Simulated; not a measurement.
# Li3Pb: single points about a listed cell, part 2 of 2

How do energy, forces, pressure and gap of Li3Pb change under moves of single atoms, further strains and shifts, distortions that keep the symmetry? Each case is one self-consistent run.

DFT PBE, scalar-relativistic, plane waves, PAW. The steps go on from the part before.

## (8) One atom moved

What differs from the listed cell: atom 3 (Li) moved by 0.05 Å.

File input.yaml:

```yaml
crystal:
  lattice:
    - [0.0, 3.3435, 3.3435]
    - [3.3435, 0.0, 3.3435]
    - [3.3435, 3.3435, 0.0]
  atoms:
    - { symbol: Li, position: [0.5, 0.5, 0.5] }
    - { symbol: Li, position: [0.25, 0.25, 0.25] }
    - { symbol: Li, position: [0.7488604755, 0.7410034395, 0.7501914162] }
    - { symbol: Pb, position: [0.0, 0.0, 0.0] }
basis:
  ecutwfc: 420
kpoints:
  mp_grid: { grid: [10, 10, 10] }
hamiltonian:
  xc: pbe
scf:
  occupations: { method: gaussian, width: 0.1 }
output:
  forces: true
  stress: true
  eigenvalues: true
```

Run with:

```
$ dft run input.yaml --threads 1 --pin off --max-ram 1331MiB --backend cpu --events-out ev --progress --plain --runs-dir out
```

Log (excerpt; [...] marks lines left out):

```text
Warning: RAYON_NUM_THREADS=1 ignored (pool sized by the plan → 1); use --threads N
[...]
Pseudopotentials: kind: paw
Pseudopotential: Li, paw, valence charge 3, recommended cutoff 420 eV (normal), Li.paw
Pseudopotential: Pb, paw, valence charge 14, recommended cutoff 420 eV (normal), Pb.paw
Functional definition: PBE
[...]
Crystal: 4 atoms, lattice volume = 74.754 Å³
Basis set: ecut = 420 eV, 1459 PW (Γ), exchange–correlation on 64×64×64 points (8 copies of the dense FFT grid, shifted against one another)
Bands: 16, of which v1, the nominal top of the filled ones, is band 12 counted from 1 (11 counted from 0)
Symmetry: 1 space group operations
Space group: P1 (ITA 1), of the structure as read, at distance tolerance 4.2e-5 Å
k-points: 504 of 1000 (time reversal used)
[...]
SCF converged after 6 iterations
Free energy (F): -12521.790000 eV
[...]
E sigma→0 (E₀):  -12521.786767 eV
Entropy (-TS):   -0.006466 eV (-1.617 meV/atom)
Fermi energy:    5.370104 eV
[...]
--- Forces (eV/Å), atoms counted from 1 ---
  atom   1  Li    -0.01873910    -0.00339631    -0.02152042
  atom   2  Li    -0.00024947     0.00001170    -0.00029590
  atom   3  Li     0.06311253     0.00465958     0.07268645
  atom   4  Pb    -0.04412756    -0.00127524    -0.05087439
[...]
--- Stress (GPa, compression-positive) ---
        0.131022      -0.046093       0.006643
       -0.046093       0.133225      -0.039814
        0.006643      -0.039814       0.130306
  P = ⅓ Tr σ = 0.1315 GPa (1.315 kbar)
--- Band table (eV; the first three rows and the last of 504) ---
  k-point 0: bands = ["-41.0931", "-40.6144", "-40.6078", "-10.8677", "-10.8670", "-10.8664", "-10.8285", "-10.8285", "-3.4259", "6.6632", "6.6855", "6.7081", "7.7172", "8.8854", "8.8882", "8.8895"]
[...]
```

Run time: 71 s. Hardware: 1 thread of an Arm CPU, shared host; peak memory 0.84 GiB.

## (9) Changing settings: dispersion d3bj

Edit input.yaml of step 8 so:

```diff
@@ -16,2 +16,3 @@
   xc: pbe
+  dispersion: d3bj
 scf:
@@ -20,3 +21,3 @@
   forces: true
+  eigenvalues: true
   stress: true
-  eigenvalues: true
```

Run with:

```
$ dft run input.yaml --threads 1 --pin off --max-ram 1331MiB --backend cpu --events-out ev --progress --plain --runs-dir out
```

Log (excerpt; [...] marks lines left out):

```text
Warning: RAYON_NUM_THREADS=1 ignored (pool sized by the plan → 1); use --threads N
[...]
[... 4 set-up lines as earlier in the session ...]
[...]
Crystal: 4 atoms, lattice volume = 74.754 Å³
Basis set: ecut = 420 eV, 1459 PW (Γ), exchange–correlation on 64×64×64 points (8 copies of the dense FFT grid, shifted against one another)
Bands: 16, of which v1, the nominal top of the filled ones, is band 12 counted from 1 (11 counted from 0)
[... 2 set-up lines as earlier in the session ...]
k-points: 504 of 1000 (time reversal used)
[...]
SCF converged after 6 iterations
Free energy (F): -12522.872703 eV
[...]
E sigma→0 (E₀):  -12522.869470 eV
Entropy (-TS):   -0.006466 eV (-1.617 meV/atom)
Fermi energy:    5.370104 eV
[...]
--- Forces (eV/Å), atoms counted from 1 ---
  atom   1  Li    -0.01868101    -0.00339245    -0.02145347
  atom   2  Li    -0.00047236    -0.00001230    -0.00055246
  atom   3  Li     0.06303823     0.00465256     0.07260088
  atom   4  Pb    -0.04388845    -0.00124808    -0.05059920
[...]
--- Stress (GPa, compression-positive) ---
       -2.212977      -0.046537       0.006529
       -0.046537      -2.210737      -0.040201
        0.006529      -0.040201      -2.213705
  P = ⅓ Tr σ = -2.2125 GPa (-22.125 kbar)
--- Band table (eV; the first three rows and the last of 504) ---
  k-point 0: bands = ["-41.0931", "-40.6144", "-40.6078", "-10.8677", "-10.8670", "-10.8664", "-10.8285", "-10.8285", "-3.4259", "6.6632", "6.6855", "6.7081", "7.7172", "8.8854", "8.8882", "8.8895"]
[...]
```

Run time: 70 s. Hardware: 1 thread of an Arm CPU, shared host; peak memory 0.84 GiB.

```tsv
run	ending	energy change	pressure (GPa)	gap (eV)	force (eV/Å)	cycles	time
step 8	converged	0	0.1	0.00	0.10	6	71 s
variant	converged	-270.7 meV/atom (offset of the dispersion model)	-2.2	0.00	0.10	6	70 s
```

Changing the dispersion term moves the energy by -270.7 meV/atom, and the pressure goes from 0.1 to -2.2 GPa. The dispersion term adds attraction between atoms and pulls the pressure down.

## (10) One atom moved

The change: atom 4 (Pb) moved by 0.23 Å.

Edit input.yaml of step 8 so:

```diff
@@ -8,4 +8,4 @@
     - { symbol: Li, position: [0.25, 0.25, 0.25] }
-    - { symbol: Li, position: [0.7488604755, 0.7410034395, 0.7501914162] }
-    - { symbol: Pb, position: [0.0, 0.0, 0.0] }
+    - { symbol: Li, position: [0.75, 0.75, 0.75] }
+    - { symbol: Pb, position: [0.0336473755, -0.0336473755, 0.0336473755] }
 basis:
```

Run with:

```
$ dft run input.yaml --threads 1 --pin off --max-ram 1331MiB --backend cpu --events-out ev --progress --plain --runs-dir out
```

Log (excerpt; [...] marks lines left out):

```text
Warning: RAYON_NUM_THREADS=1 ignored (pool sized by the plan → 1); use --threads N
[...]
[... 4 set-up lines as earlier in the session ...]
[...]
Crystal: 4 atoms, lattice volume = 74.754 Å³
Basis set: ecut = 420 eV, 1459 PW (Γ), exchange–correlation on 64×64×64 points (8 copies of the dense FFT grid, shifted against one another)
Bands: 16, of which v1, the nominal top of the filled ones, is band 12 counted from 1 (11 counted from 0)
Symmetry: 8 space group operations
Space group: I4mm (ITA 107), of the structure as read, at distance tolerance 4.2e-5 Å
k-points: 102 of 1000 (time reversal used)
[...]
SCF converged after 6 iterations
Free energy (F): -12521.709455 eV
[...]
E sigma→0 (E₀):  -12521.705826 eV
Entropy (-TS):   -0.007258 eV (-1.815 meV/atom)
Fermi energy:    5.357712 eV
[...]
--- Forces (eV/Å), atoms counted from 1 ---
  atom   1  Li     0.00000000     0.07114082     0.00000000
  atom   2  Li     0.00000000     0.33128351     0.00000000
  atom   3  Li     0.00000000     0.33128351    -0.00000000
  atom   4  Pb     0.00000000    -0.73367430     0.00000000
[...]
--- Stress (GPa, compression-positive) ---
        0.569422       0.000000       0.000000
        0.000000       0.340092       0.000000
        0.000000       0.000000       0.569422
  P = ⅓ Tr σ = 0.4930 GPa (4.930 kbar)
--- Band table (eV; the first three rows and the last of 102) ---
  k-point 0: bands = ["-41.0897", "-40.6268", "-40.6203", "-10.8901", "-10.8880", "-10.8880", "-10.8531", "-10.8480", "-3.4421", "6.6029", "6.6029", "6.6507", "7.7236", "8.8972", "8.9411", "8.9411"]
[...]
```

Run time: 14 s. Hardware: 1 thread of an Arm CPU, shared host; peak memory 0.42 GiB.

## (11) Changed: mixing.algorithm msr1, mixing.beta 0.3, mixing.ndim 8

Edit input.yaml of step 10 so:

```diff
@@ -18,5 +18,6 @@
   occupations: { method: gaussian, width: 0.1 }
+  mixing: { algorithm: msr1, beta: 0.3, ndim: 8 }
 output:
   forces: true
+  eigenvalues: true
   stress: true
-  eigenvalues: true
```

Run with:

```
$ dft run input.yaml --threads 1 --pin off --max-ram 1331MiB --backend cpu --events-out ev --progress --plain --runs-dir out
```

Log (excerpt; [...] marks lines left out):

```text
Warning: RAYON_NUM_THREADS=1 ignored (pool sized by the plan → 1); use --threads N
[...]
[... 4 set-up lines as earlier in the session ...]
[...]
Crystal: 4 atoms, lattice volume = 74.754 Å³
Basis set: ecut = 420 eV, 1459 PW (Γ), exchange–correlation on 64×64×64 points (8 copies of the dense FFT grid, shifted against one another)
Bands: 16, of which v1, the nominal top of the filled ones, is band 12 counted from 1 (11 counted from 0)
[... 2 set-up lines as earlier in the session ...]
k-points: 102 of 1000 (time reversal used)
[...]
SCF converged after 8 iterations
Free energy (F): -12521.709455 eV
[...]
E sigma→0 (E₀):  -12521.705826 eV
Entropy (-TS):   -0.007258 eV (-1.815 meV/atom)
Fermi energy:    5.357728 eV
[...]
--- Forces (eV/Å), atoms counted from 1 ---
  atom   1  Li     0.00000000     0.07114778     0.00000000
  atom   2  Li     0.00000000     0.33128989     0.00000000
  atom   3  Li     0.00000000     0.33128989    -0.00000000
  atom   4  Pb     0.00000000    -0.73364582     0.00000000
[...]
--- Stress (GPa, compression-positive) ---
        0.569353       0.000000       0.000000
        0.000000       0.340020       0.000000
        0.000000       0.000000       0.569353
  P = ⅓ Tr σ = 0.4929 GPa (4.929 kbar)
--- Band table (eV; the first three rows and the last of 102) ---
  k-point 0: bands = ["-41.0894", "-40.6270", "-40.6205", "-10.8901", "-10.8880", "-10.8880", "-10.8531", "-10.8479", "-3.4421", "6.6030", "6.6030", "6.6507", "7.7237", "8.8972", "8.9411", "8.9411"]
[...]
```

Wall time 16 s (1 thread of an Arm CPU, shared host); peak memory 0.42 GiB.

```tsv
run	ending	energy change	pressure (GPa)	gap (eV)	force (eV/Å)	cycles	time
step 10	converged	0	0.5	0.00	0.73	6	14 s
variant	converged	0.0 meV/atom	0.5	0.00	0.73	8	16 s
```

With the changed mixing the energy agrees within 0.5 meV/atom. Cost: 8 SCF cycles against 6.

## (12) Forces of step 10

Sizes of the forces (eV/Å): Li1 0.07, Li2 0.33, Li3 0.33, Pb4 0.73.

## (13) All points side by side

The summary covers parts 1 to 2.

| step | case | energy (meV/atom) | pressure (GPa) | largest force (eV/Å) | gap on the mesh (eV) |
| --- | --- | --- | --- | --- | --- |
| 2 | a change within the space group | +0.0 | -0.9 | 0.00 | 0.00 |
| 3 | a distortion that keeps the symmetry | -1.5 | -0.4 | 0.00 | 0.00 |
| 6 | a distortion of lower symmetry | +86.9* | 0.0 | 1.14 | 0.00 |
| 7 | a change within a subgroup | +48.3* | 3.5 | 0.48 | 0.00 |
| 8 | one atom moved | -2.7* | 0.1 | 0.10 | 0.00 |
| 10 | one atom moved | +17.6* | 0.5 | 0.73 | 0.00 |

Energies are counted from step 2, with the smearing taken to zero; a star marks another k mesh, which can shift energies by itself, so starred rows don't rank against the others. A gap of 0.00 means none on the mesh at this level.

What this shows: Among the distorted cells of the listed formula and level the largest force, 1.14 eV/Å, acts on Pb4 in step 6. The distorted cells of the listed formula and level show no gap on the mesh. The runs treat Pb without spin-orbit coupling.
